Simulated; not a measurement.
# Ga2O3: H on a O site, part 3 of 4

What does H on a O site do to the electrons of Ga2O3? The defect is relaxed in a supercell and its densities are compared with the perfect crystal's.

DFT PBE, scalar-relativistic, plane waves, PAW. Earlier steps stand in the parts before.

## (4) The neutral defect

The input, input.yaml:

```yaml
crystal:
  lattice:
    - [-4.997398, -2.885249, 4.48355]
    - [4.997398, -2.885249, 4.48355]
    - [0.0, 5.770499, 4.48355]
  atoms:
    - { symbol: Ga, position: [0.8613699627, 0.3526278757, 0.3718790952], spin: 0.2 }
    - { symbol: Ga, position: [0.3520096571, 0.8542279148, 0.3578785684] }
    - { symbol: Ga, position: [0.3563907279, 0.356897316, 0.8550554451] }
    - { symbol: Ga, position: [0.8563802491, 0.8554990894, 0.8554877169] }
    - { symbol: Ga, position: [0.6383107335, 0.1269651686, 0.1463883651], spin: 0.2 }
    - { symbol: Ga, position: [0.1440650881, 0.6444708857, 0.142854225] }
    - { symbol: Ga, position: [0.1475525716, 0.1421958319, 0.6459896734] }
    - { symbol: Ga, position: [0.6438776467, 0.644190509, 0.6437891971] }
    - { symbol: Ga, position: [0.1432695904, 0.1447416307, 0.1430344875] }
    - { symbol: Ga, position: [0.6451090054, 0.6421479665, 0.144878779], spin: 0.2 }
    - { symbol: Ga, position: [0.6420457651, 0.1429597198, 0.6428023094] }
    - { symbol: Ga, position: [0.1443695222, 0.643157712, 0.6453590531] }
    - { symbol: Ga, position: [0.3568401844, 0.356209846, 0.3549841146] }
    - { symbol: Ga, position: [0.8584595046, 0.8567469455, 0.356578275] }
    - { symbol: Ga, position: [0.8546291123, 0.3551674711, 0.8575546022], spin: 0.2 }
    - { symbol: Ga, position: [0.3560822414, 0.8545494337, 0.8563687708] }
    - { symbol: H, position: [0.7505983696, 0.4284572521, 0.0715676773], spin: 0.2 }
    - { symbol: O, position: [0.2506728536, 0.9029641586, 0.0990853928] }
    - { symbol: O, position: [0.2498391986, 0.4006647676, 0.5969026991] }
    - { symbol: O, position: [0.7502917886, 0.9019185429, 0.5977225045] }
    - { symbol: O, position: [0.8961447073, 0.1068971426, 0.2463540831] }
    - { symbol: O, position: [0.400140513, 0.5968490233, 0.2486627786] }
    - { symbol: O, position: [0.4018649072, 0.0979223725, 0.7498773507] }
    - { symbol: O, position: [0.90158203, 0.5983237924, 0.7499836096] }
    - { symbol: O, position: [0.6039286485, 0.2531802602, 0.3929325267] }
    - { symbol: O, position: [0.0986561831, 0.7499720374, 0.4018987726] }
    - { symbol: O, position: [0.0999879849, 0.2510869052, 0.9025844332] }
    - { symbol: O, position: [0.598916708, 0.7500773592, 0.9016815453] }
    - { symbol: O, position: [0.2500379936, 0.1001392789, 0.3997732898] }
    - { symbol: O, position: [0.7527113727, 0.5939388571, 0.4005496693] }
    - { symbol: O, position: [0.7479911696, 0.099395671, 0.9057450574] }
    - { symbol: O, position: [0.2501821037, 0.5981558722, 0.901516179] }
    - { symbol: O, position: [0.4084025885, 0.2538658661, 0.0980064022] }
    - { symbol: O, position: [0.9020793235, 0.7526849232, 0.0995373945] }
    - { symbol: O, position: [0.9027491533, 0.244657059, 0.6060401088] }
    - { symbol: O, position: [0.4013611933, 0.7490521788, 0.5987450157] }
    - { symbol: O, position: [0.0919338845, 0.4015260519, 0.245878796] }
    - { symbol: O, position: [0.5972715866, 0.8934136012, 0.2553937831] }
    - { symbol: O, position: [0.5983280611, 0.400501002, 0.7473788286] }
    - { symbol: O, position: [0.0990648641, 0.9010346635, 0.7506687936] }
magnetization:
  spin_polarized: true
basis:
  ecutwfc: 420
  fft_grid_basis: typed
kpoints:
  mp_grid: { grid: [3, 3, 3] }
hamiltonian:
  xc: pbe
  pseudopotentials: { kind: paw }
scf:
  occupations: { method: gaussian, width: 0.05 }
output:
  forces: true
  stress: false
  eigenvalues: true
  bader: true
  write_density: true
  volumetric_format: npy
  populations: true
```

Run with:

```
$ dft run input.yaml --threads 4 --pin off --max-ram 10240MiB --backend cpu --events-out ev --progress --plain --runs-dir out
```

Standard output:

```text
Warning: RAYON_NUM_THREADS=4 ignored (pool sized by the plan → 4); use --threads N
Engine: dft, x86_64-unknown-linux-gnu
Pseudopotentials: kind: paw
Pseudopotential: Ga, paw, valence charge 13, recommended cutoff 420 eV (normal), Ga.paw
Pseudopotential: H, paw, valence charge 1, recommended cutoff 420 eV (normal), H.paw
Pseudopotential: O, paw, valence charge 6, recommended cutoff 420 eV (normal), O.paw
Functional definition: PBE
  parameter kappa = 0.804
  parameter beta = 0.06672455060314922
  exchange = pbe_x(kappa = kappa, mu = beta*pi^2/3)
  correlation = pbe_c(beta = beta)
Crystal: 40 atoms, lattice volume = 387.883 Å³
Basis set: ecut = 420 eV, 7599 PW (Γ), exchange–correlation on 100×100×100 points (8 copies of the dense FFT grid, shifted against one another)
Bands: 214, of which v1, the nominal top of the filled ones, is band 174 counted from 1 (173 counted from 0)
Symmetry: 1 space group operations
Space group: P1 (ITA 1), of the structure as read, at distance tolerance 7.3e-5 Å
Magnetic group: BNS 1.1 (UNI 1), of the structure as read, at distance tolerance 7.3e-5 Å
k-points: 14 of 27 (time reversal used)
Non-local potential: Ga, projectors of the file, l = 0: 2, l = 1: 2, l = 2: 3, l = 3: 1
Non-local potential: H, projectors of the file, l = 0: 2, l = 1: 1
Non-local potential: O, projectors of the file, l = 0: 2, l = 1: 2, l = 2: 1
PAW form: soft (Blöchl's): semilocal exchange-correlation on the pseudo side does not see the compensation charge
PAW one-centre angular grid: Ga, 590 points (default); XC on 64 Gauss nodes
PAW one-centre angular grid: H, 110 points (default); XC on 64 Gauss nodes
PAW one-centre angular grid: O, 110 points (default); XC on 64 Gauss nodes
Initial density: superposition of atomic densities (chi_scale 0.1, normalization cell, long waves kept (reshape's long-wave potential 0.26 eV rms))
Starting moments: Σ|m| = 1 μB on 5 of 40 sites
Initial wavefunctions: pseudopotential atomic-orbital guess
Functional: x = pbe(κ = 0.804, μ = 0.2195149727645171), c = pbe(β = 0.06672455060314922)
SCF iter   1: F=—  HF=-73613.037241 eV  |F-HF|=—  |Δ(HF+E_count)|=         —  Δρ=6.05e-2 (↑5.25e-2 ↓6.05e-2)  dr2=2.38e1  dr2_m=3.62e-1  M=0.326 μB ∫|m|=0.347 μB  β_m=0.30  ethr=3.10e-3  ⟨swp⟩=5.1  Hψ=20171  notcnv=0  defer=326
preconditioner: auto → Kerker (q_TF=auto, 2.678 Å⁻¹)  [metal: Δε(μ)=0.027 eV  Ē_g=19.016 eV  σ=0.050 eV  W_gap=0.29  n_scr=122 (ndim 8)  ℏωp=35.1 eV  f_vac=0.000  D(μ)=6.80/eV (n_scr^D=32)]
spin=Collinear: Kerker preconditioning applied to the charge; magnetization (m = ρ↑ − ρ↓) channel mixes plain (no charge-response kernel on spin).
SCF iter   2: F=—  HF=-73608.700098 eV  |F-HF|=—  |Δ(HF+E_count)|=    4.34e0  Δρ=4.15e-2 (↑3.58e-2 ↓4.15e-2)  dr2=1.19e1  dr2_m=1.79e-1  M=0.280 μB ∫|m|=0.303 μB  β_m=0.30  ethr=3.10e-3  ⟨swp⟩=3.0  Hψ=9757  notcnv=0  defer=986
SCF iter   3: F=—  HF=-73604.784727 eV  |F-HF|=—  |Δ(HF+E_count)|=    3.92e0  Δρ=1.13e-2 (↑1.00e-2 ↓1.13e-2)  dr2=1.32e0  dr2_m=8.85e-2  M=0.151 μB ∫|m|=0.173 μB  β_m=0.30  ethr=3.10e-3  ⟨swp⟩=2.2  Hψ=9516  notcnv=0  defer=986
SCF iter   4: F=—  HF=-73604.579669 eV  |F-HF|=—  |Δ(HF+E_count)|=   2.05e-1  Δρ=5.66e-3 (↑5.66e-3 ↓5.14e-3)  dr2=2.73e-1  dr2_m=4.44e-2  M=0.081 μB ∫|m|=0.104 μB  β_m=0.30  ethr=3.80e-4  ⟨swp⟩=2.4  Hψ=10591  notcnv=0  defer=982
SCF iter   5: F=—  HF=-73604.572091 eV  |F-HF|=—  |Δ(HF+E_count)|=   7.58e-3  Δρ=5.22e-3 (↑5.22e-3 ↓4.32e-3)  dr2=1.85e-1  dr2_m=2.22e-2  M=0.061 μB ∫|m|=0.080 μB  β_m=0.30  ethr=7.88e-5  ⟨swp⟩=2.3  Hψ=9821  notcnv=0  defer=978
SCF iter   6: F=—  HF=-73604.574864 eV  |F-HF|=—  |Δ(HF+E_count)|=   2.77e-3  Δρ=2.29e-3 (↑2.09e-3 ↓2.29e-3)  dr2=6.52e-2  dr2_m=1.10e-2  M=0.048 μB ∫|m|=0.064 μB  β_m=0.30  ethr=5.32e-5  ⟨swp⟩=2.0  Hψ=9384  notcnv=0  defer=978
SCF iter   7: F=—  HF=-73604.535555 eV  |F-HF|=—  |Δ(HF+E_count)|=   3.93e-2  Δρ=1.64e-3 (↑1.45e-3 ↓1.64e-3)  dr2=1.33e-2  dr2_m=5.57e-3  M=0.035 μB ∫|m|=0.049 μB  β_m=0.30  ethr=1.88e-5  ⟨swp⟩=2.0  Hψ=9591  notcnv=0  defer=978
Mixer restart at iter 7: flushing history
spin-set hold released at iteration 7 (site moments contracting): the magnetisation degrees of freedom join the quasi-Newton model from the next iteration; the mixer history was flushed
SCF iter   8: F=—  HF=-73604.542296 eV  |F-HF|=—  |Δ(HF+E_count)|=   6.74e-3  Δρ=1.20e-3 (↑1.07e-3 ↓1.20e-3)  dr2=1.04e-2  dr2_m=2.81e-3  M=0.029 μB ∫|m|=0.040 μB  β_m=0.65  ethr=3.84e-6  ⟨swp⟩=1.0  Hψ=5083  notcnv=0  defer=978
preconditioner: auto → Resta (q_TF=auto, 2.678 Å⁻¹)  ε∞=4.8  [insulator: Δε(μ)=0.077 eV  Ē_g=18.007 eV  σ=0.050 eV  W_gap=0.61  n_scr=122 (ndim 8)  ℏωp=35.1 eV  f_vac=0.013  D(μ)=2.15/eV (n_scr^D=6)  ε∞_Penn≈4.8]
spin=Collinear: Resta preconditioning applied to the charge; magnetization (m = ρ↑ − ρ↓) channel mixes plain (no charge-response kernel on spin).
SCF iter   9: F=—  HF=-73604.550321 eV  |F-HF|=—  |Δ(HF+E_count)|=   8.02e-3  Δρ=3.14e-4 (↑3.14e-4 ↓2.35e-4)  dr2=1.30e-3  dr2_m=2.89e-5  M=0.007 μB ∫|m|=0.011 μB  β_m=0.67  ethr=2.99e-6  ⟨swp⟩=2.0  Hψ=9234  notcnv=0  defer=978
SCF iter  10: F=—  HF=-73604.550187 eV  |F-HF|=—  |Δ(HF+E_count)|=   1.34e-4  Δρ=1.11e-4 (↑1.11e-4 ↓1.10e-4)  dr2=2.91e-4  dr2_m=1.10e-5  M=0.004 μB ∫|m|=0.006 μB  β_m=0.69  ethr=3.74e-7  ⟨swp⟩=2.0  Hψ=9224  notcnv=0  defer=978
SCF iter  11: F=—  HF=-73604.550176 eV  |F-HF|=—  |Δ(HF+E_count)|=   1.12e-5  Δρ=4.88e-5 (↑4.88e-5 ↓4.42e-5)  dr2=3.12e-5  dr2_m=5.34e-7  M=0.001 μB ∫|m|=0.002 μB  β_m=0.77  ethr=8.39e-8  ⟨swp⟩=2.0  Hψ=9236  notcnv=0  defer=978
SCF iter  12: F=—  HF=-73604.549434 eV  |F-HF|=—  |Δ(HF+E_count)|=   7.42e-4  Δρ=2.09e-5 (↑2.00e-5 ↓2.09e-5)  dr2=5.90e-6  dr2_m=1.04e-7  M=0.001 μB ∫|m|=0.001 μB  β_m=0.80  ethr=8.98e-9  ⟨swp⟩=2.0  Hψ=9181  notcnv=0  defer=978
SCF iter  13: F=—  HF=-73604.549436 eV  |F-HF|=—  |Δ(HF+E_count)|=   1.90e-6  Δρ=4.92e-6 (↑4.92e-6 ↓4.74e-6)  dr2=3.02e-7  dr2_m=3.99e-9  M=0.000 μB ∫|m|=0.000 μB  β_m=0.85  ethr=1.70e-9  ⟨swp⟩=2.0  Hψ=9850  notcnv=0  defer=978
SCF iter  14: F=—  HF=-73604.549436 eV  |F-HF|=—  |Δ(HF+E_count)|=   2.09e-7  Δρ=2.30e-6 (↑2.23e-6 ↓2.30e-6)  dr2=7.20e-8  dr2_m=4.38e-10  M=0.000 μB ∫|m|=0.000 μB  β_m=0.88  ethr=2.88e-11  ⟨swp⟩=11.9  Hψ=31569  notcnv=0
SCF iter  15: F=-73604.549436 eV  HF=-73604.549436 eV  |F-HF|=2.73e-8  |Δ(HF+E_count)|=   2.46e-8  Δρ=1.61e-6 (↑1.61e-6 ↓1.60e-6)  dr2=3.30e-8  dr2_m=4.18e-11  M=0.000 μB ∫|m|=0.000 μB  ethr=2.07e-11  ⟨swp⟩=3.4  Hψ=16565  notcnv=0
SCF 1 converged in 15 iterations: F = -73604.549436 eV  dr2 = 3.30e-8
WARN: the starting moments were not kept: the SCF closed with an absolute magnetisation of 1.4e-5 μB, where they sum to 1 μB in size (5 sites). That is at most 0.1 of that sum. Measured as dr2_m measures the in/out step, that magnetisation stands 1.5e-11 eV from none, at or under the dr2_threshold of 1.0e-7 eV: it is no larger than a step whose dr2_m would equal this threshold. The system may hold no moment; this SCF shows only that its start led to no more than that. To try another start: raise the starting moments (crystal.atoms[].spin, magnetization.per_species, magnetization.initial_magnetization, or on a non-collinear deck that types none of these the spinor_matrix: blocks that start its atoms; where the total moment is fixed, keep their sum and leave initial_magnetization as it is; typed ones take the place of any that the run laid by itself, positive ones on a crystal's lanthanoids without a Hubbard term where scf.initial_density.shell_occupations: [] is typed) or, if the notice of its spin-set hold's release reads "site moments contracting" or "site moments show no strong build", lengthen the hold (scf.mixing.spin_hold: { on: { confirm: 4 } }). Each may lead to a state that holds a moment. A second SCF, from the converged charge density, with the starting moments and any scf.initial_density.shell_occupations laid on it anew, would have followed, and was not run: the deck does not ask for one (magnetization.retry_lost_moments is false, the default). To let it run, set magnetization.retry_lost_moments: true and run the deck again, where that key's refused combinations let it; where memory then withholds it, that run's warning says so.
SCF converged after 15 iterations
Magnetization: 0.0000 μB (173.5000 up, 173.5000 down)
Absolute magnetization: 0.0000 μB (∫|ρ↑−ρ↓|, with the PAW one-centre terms)
Spin contamination: 0.0000 ħ² per cell (⟨S²⟩ above its minimum at these occupations)
Per-site moments (μB) at R_I (Å): [(-2.8140338163407384e-8, 0.7720996955530723), (-1.065953180581948e-8, 0.7924099322058594), (2.074078291064165e-9, 0.7926292679431362), (2.2141745051357764e-8, 0.7945540401121598), (-2.8727309583198942e-8, 0.7713602314171174), (2.2438470464890755e-9, 0.7926616539431857), (-1.0616961017886913e-8, 0.7921496217949704), (2.2260057671229357e-8, 0.7938321388646687), (-2.2741937962605153e-8, 0.7886086874677343), (4.337168838083578e-7, 0.7400714163523691), (-1.443860165715044e-8, 0.789685773311674), (1.3404464994574853e-9, 0.7942094500987027), (-2.2835161860348478e-8, 0.78911071609991), (-1.4428433112958348e-8, 0.7895984736719096), (4.30910459037367e-7, 0.7393448251311298), (1.1977567073856304e-9, 0.7944838090377642), (-8.048894755310508e-7, 0.7393448251311298), (2.479834758171699e-8, 0.7936980128539781), (2.388111274914254e-8, 0.7939800121586953), (1.2537854776119537e-7, 0.7932474479646711), (2.3240500386876125e-7, 0.8008259709071005), (3.105163940974014e-7, 0.78911071609991), (4.610629321728734e-8, 0.789685773311674), (3.8645639540621014e-7, 0.7942094500987027), (2.3310779290470632e-7, 0.8005023148328444), (4.456434426811405e-8, 0.7895984736719096), (3.063150714496074e-7, 0.7886086874677343), (3.8713100366890937e-7, 0.7944838090377642), (1.4574932274469509e-8, 0.798457089776066), (3.2253829385185074e-7, 0.7858270518107898), (3.182455547697523e-7, 0.7846240348879338), (1.58009164576161e-8, 0.7926292679431362), (1.8867078879739214e-7, 0.7870586789446372), (2.7137955181711696e-7, 0.7947149952915693), (1.826729738199224e-7, 0.7720996955530723), (8.55980216994265e-8, 0.7924099322058594), (1.8715913264954265e-7, 0.7879660400521868), (1.8288893518639526e-7, 0.7713602314171174), (2.7231597437769363e-7, 0.7942042514032913), (8.57730311261434e-8, 0.7921496217949704)]
Free energy (F): -73604.549436 eV
Harris-Foulkes:  -73604.549436 eV  (|F-HF|=2.73e-8)
Internal energy: -73604.546697 eV  (E = F + TS)
E sigma→0 (E₀):  -73604.548066 eV
Entropy (-TS):   -0.002740 eV (-0.068 meV/atom)
Fermi energy:    13.200432 eV
--- Per-component energies (eV) ---
  E_band       = -21.524623
  E_kinetic    = 5938.529220
  E_local      = -34256.365029  (includes V_loc(G=0)·N_el)
  E_nonlocal   = 8038.810352
  E_hartree    = 15506.669763
  E_xc         = -2794.016211
  E_vxc        = -3090.897932  (∫ρ·V_xc dr)
  E_paw        = -35614.557385  (= ΣΔE_a)
  E_vpaw       = -7664.984999  (= ΣTr[D̂ρ^β])
  E_aug_tail   = 0.054270  (compensation charges beyond the density's cutoff)
  E_ewald      = -30423.671677
  E_smearing   = -0.002740  (= −TS)
  E_closure    = 0.000000  (closes the sum)
  Σ components = -73604.549436   (vs F -73604.549436, Δ=0.00e0)
--- Forces (eV/Å), atoms counted from 1 ---
  atom   1  Ga    -0.00320951    -0.02777301     0.02581780
  atom   2  Ga    -0.02300667    -0.01845523    -0.02732474
  atom   3  Ga    -0.02625127     0.02680769     0.00810487
  atom   4  Ga     0.00601987    -0.01485541     0.00703362
  atom   5  Ga     0.02703030     0.00417326     0.02604970
  atom   6  Ga    -0.00157889     0.03487196    -0.01271471
  atom   7  Ga    -0.00983730    -0.02400606     0.02495758
  atom   8  Ga     0.00825450    -0.00584413     0.02102992
  atom   9  Ga     0.00705427     0.01553301    -0.00153927
  atom  10  Ga    -0.00762857     0.02011855     0.01586713
  atom  11  Ga     0.01452215     0.01410637     0.02567041
  atom  12  Ga    -0.00034679     0.00089411     0.00097301
  atom  13  Ga    -0.00077785    -0.00245292     0.01329576
  atom  14  Ga    -0.00727410    -0.00181570    -0.02243482
  atom  15  Ga    -0.03350080     0.01233578     0.00385850
  atom  16  Ga    -0.00286877     0.01860911    -0.00397909
  atom  17  H     -0.00384056     0.01770768    -0.00327323
  atom  18  O      0.00668936    -0.01877762     0.01359392
  atom  19  O      0.01282640    -0.01579986    -0.02411139
  atom  20  O     -0.00262215     0.00928885    -0.00299622
  atom  21  O     -0.00905546     0.00906470    -0.01205533
  atom  22  O      0.02605450     0.01226563     0.00665663
  atom  23  O     -0.00472420    -0.01601137    -0.00927585
  atom  24  O      0.00402071     0.00001080    -0.02991575
  atom  25  O     -0.00871194     0.00167253    -0.00479137
  atom  26  O      0.01036535     0.00844927     0.00609136
  atom  27  O     -0.00873764    -0.01846440    -0.00241095
  atom  28  O     -0.00108209    -0.00650213     0.00669823
  atom  29  O      0.01518232    -0.00383182     0.00223368
  atom  30  O      0.00125816    -0.00412686    -0.01056229
  atom  31  O     -0.01070469    -0.00746040    -0.02372216
  atom  32  O      0.01333146    -0.01988417     0.00667678
  atom  33  O      0.00048948    -0.00708560     0.00787643
  atom  34  O     -0.01675323    -0.00775693     0.01589244
  atom  35  O      0.01784822     0.00114397    -0.00775087
  atom  36  O     -0.01439932     0.00248300     0.01609356
  atom  37  O      0.01510602    -0.00605690    -0.01608242
  atom  38  O     -0.00407548    -0.00731761     0.00342586
  atom  39  O      0.00627338     0.00080932    -0.02568301
  atom  40  O      0.00867333     0.02391114    -0.01727392
  max |Σ_I F_I| component: 2.14e-5 eV/Å
--- Band table (eV; the first three rows and the last of 28) ---
[... 4 lines left out ...]
--- Löwdin populations: 40 sites ---
  site symbol       q [e]    m [muB]
     0     Ga     12.0140    -0.0000
     1     Ga     11.9929    -0.0000
     2     Ga     11.9953    -0.0000
     3     Ga     11.9980     0.0000
     4     Ga     12.0133    -0.0000
     5     Ga     11.9954    -0.0000
     6     Ga     11.9929    -0.0000
     7     Ga     11.9976     0.0000
     8     Ga     11.9951    -0.0000
     9     Ga     12.1221     0.0000
    10     Ga     11.9961    -0.0000
    11     Ga     11.9949    -0.0000
    12     Ga     11.9950    -0.0000
    13     Ga     11.9960    -0.0000
    14     Ga     12.1222     0.0000
    15     Ga     11.9954    -0.0000
    16      H      1.1320    -0.0000
    17      O      6.6400     0.0000
    18      O      6.6399     0.0000
    19      O      6.6336     0.0000
    20      O      6.6326     0.0000
    21      O      6.6343     0.0000
    22      O      6.6361     0.0000
    23      O      6.6376     0.0000
    24      O      6.6329     0.0000
    25      O      6.6358     0.0000
    26      O      6.6342     0.0000
    27      O      6.6378     0.0000
    28      O      6.6390     0.0000
    29      O      6.6321     0.0000
    30      O      6.6320     0.0000
    31      O      6.6378     0.0000
    32      O      6.6401     0.0000
    33      O      6.6386     0.0000
    34      O      6.6347     0.0000
    35      O      6.6390     0.0000
    36      O      6.6402     0.0000
    37      O      6.6344     0.0000
    38      O      6.6385     0.0000
    39      O      6.6392     0.0000
  spilling = 0.002913 (of n_electrons = 347.000000)
--- Bader charges: 40 sites ---
  site symbol  charge [e]  shift [e]    m [muB]
     0     Ga      1.8330     0.0113     0.0000
     1     Ga      1.8917     0.0113     0.0000
     2     Ga      1.8898     0.0112     0.0000
     3     Ga      1.8828     0.0109     0.0000
     4     Ga      1.8322     0.0113     0.0000
     5     Ga      1.8893     0.0112     0.0000
     6     Ga      1.8916     0.0113     0.0000
     7     Ga      1.8823     0.0108     0.0000
     8     Ga      1.8840     0.0109     0.0000
     9     Ga      1.7109     0.0087     0.0000
    10     Ga      1.8733     0.0106     0.0000
    11     Ga      1.8885     0.0112     0.0000
    12     Ga      1.8850     0.0109     0.0000
    13     Ga      1.8739     0.0106     0.0000
    14     Ga      1.7114     0.0086     0.0000
    15     Ga      1.8883     0.0113     0.0000
    16      H     -0.4764     0.0009     0.0000
    17      O     -1.2749     0.0075     0.0000
    18      O     -1.2749     0.0075     0.0000
    19      O     -1.2674     0.0075     0.0000
    20      O     -1.2693     0.0070     0.0000
    21      O     -1.2647     0.0073     0.0000
    22      O     -1.2724     0.0076     0.0000
    23      O     -1.2693     0.0074     0.0000
    24      O     -1.2695     0.0070     0.0000
    25      O     -1.2723     0.0076     0.0000
    26      O     -1.2648     0.0073     0.0000
    27      O     -1.2694     0.0073     0.0000
    28      O     -1.2764     0.0074     0.0000
    29      O     -1.2612     0.0071     0.0000
    30      O     -1.2612     0.0071     0.0000
    31      O     -1.2746     0.0078     0.0000
    32      O     -1.2720     0.0073     0.0000
    33      O     -1.2707     0.0074     0.0000
    34      O     -1.2778     0.0081     0.0000
    35      O     -1.2743     0.0077     0.0000
    36      O     -1.2720     0.0072     0.0000
    37      O     -1.2774     0.0081     0.0000
    38      O     -1.2708     0.0075     0.0000
    39      O     -1.2744     0.0076     0.0000
  estimated error of the sums over rays = 4.2e-4 e
```

Run time: 2.4 min. Hardware: 4 threads of Intel Xeon 6975P-C (Granite Rapids), shared host; peak memory 2.9 GiB.

Density of the defect cell less that of the perfect one in a lattice plane of the grid's cell (edges 7.31 and 7.31 Å, at 0.748 of the third edge), which holds H and O.

Ten even steps from '0' (-5.76 e/Å³) to '9' (0.34 e/Å³):
```
999999999999999999999999
999999999999999999999999
998899999999999999999999
999999999999999999999999
999999999999999999999999
999999999999999999999999
999999999999999999999999
999999999999999999999999
999999999999999999999999
999999999999999999999999
999999999999999899999999
999999999999999889999999
999999999999999999999999
999999999999999999999999
999999999999999999999999
999999998788999999999999
999999986336899999999999
999999985004899999999999
999999987446899999999999
999999998888999999999999
```
Columns run along the first of these edges and rows up along the second, over one cell in 24 and 20 even steps from the bottom left corner. Atoms in the plane (fractional): H at (0.43, 0.07), O at (0.90, 0.60), O at (0.59, 0.40), O at (0.10, 0.91).

(Part 3 of 4 ends here.)
